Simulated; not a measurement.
Crystal: AlFe3B.

```
Fe Al B
1.0
     3.82232    0.00000    0.00000
     0.00000    3.82232    0.00000
     0.00000    0.00000    3.82232
Fe Al B
3 1 1
Direct
  0.00000 0.00000 0.50000
  0.00000 0.50000 0.00000
  0.50000 0.00000 0.00000
  0.50000 0.50000 0.50000
  0.00000 0.00000 0.00000
```

The cell comes from a database or a generator and needn't be the stable form of this composition.

Base run:

| Item | Value |
| --- | --- |
| Program | unnamed code |
| Functional | PBEsol |
| Potentials or basis | built-in PAW |
| Cutoff | 420 eV (not typed: the program's choice for these potentials) |
| k mesh | 6 × 6 × 6 |
| Occupations | fermi-dirac, width 0.05 eV |
| Spin | collinear spin, ferromagnetic start |
| Starting moments | [6.0, 6.0, 6.0, 0.0, 0.0] μB |
| Fixed moment | 18 μB |

Its results: pressure 115.7 GPa; site moments Fe +3.75; Al +1.12; B +0.67 μB.

Q: After a change of settings the same cell gave: pressure 4.1 GPa; site moments Fe +2.10; Al -0.06; B -0.10 μB. Which change was it?
A. fixed moment from 18 μB to 11.2 μB; moments at the start from [6.0, 6.0, 6.0, 0.0, 0.0] to [3.73, 3.73, 3.73, 0.0, 0.0]
B. fixed moment from 18 μB to 9 μB; moments at the start from [6.0, 6.0, 6.0, 0.0, 0.0] to [3.0, 3.0, 3.0, 0.0, 0.0]
C. fixed moment from 18 μB to 13.5 μB; moments at the start from [6.0, 6.0, 6.0, 0.0, 0.0] to [4.5, 4.5, 4.5, 0.0, 0.0]
D. fixed moment from 18 μB to 6.8 μB; moments at the start from [6.0, 6.0, 6.0, 0.0, 0.0] to [2.27, 2.27, 2.27, 0.0, 0.0]

A: D.

Caveats: the total moment is fixed, so each spin has its own Fermi level; the PAW data sets come from PBE, with cores solved anew for the run's functional, which leaves a small shift of forces and pressure; the thresholds are loose for stress; the pressure on the cell as given is tens of GPa (some runs).

Timing: 7 timed runs behind this (PBEsol single point; inputs of 5 atoms) needed 3.5 to 5.6 s of wall time each (median 4.3 s), on 2 threads of Arm Neoverse V1. Launch command: `dft run input.yaml --threads 2 --pin off --max-ram 5632MiB --backend cpu --events-out ev --progress --plain --runs-dir out`. The hosts were shared, so the times are rough. The program was a development build.
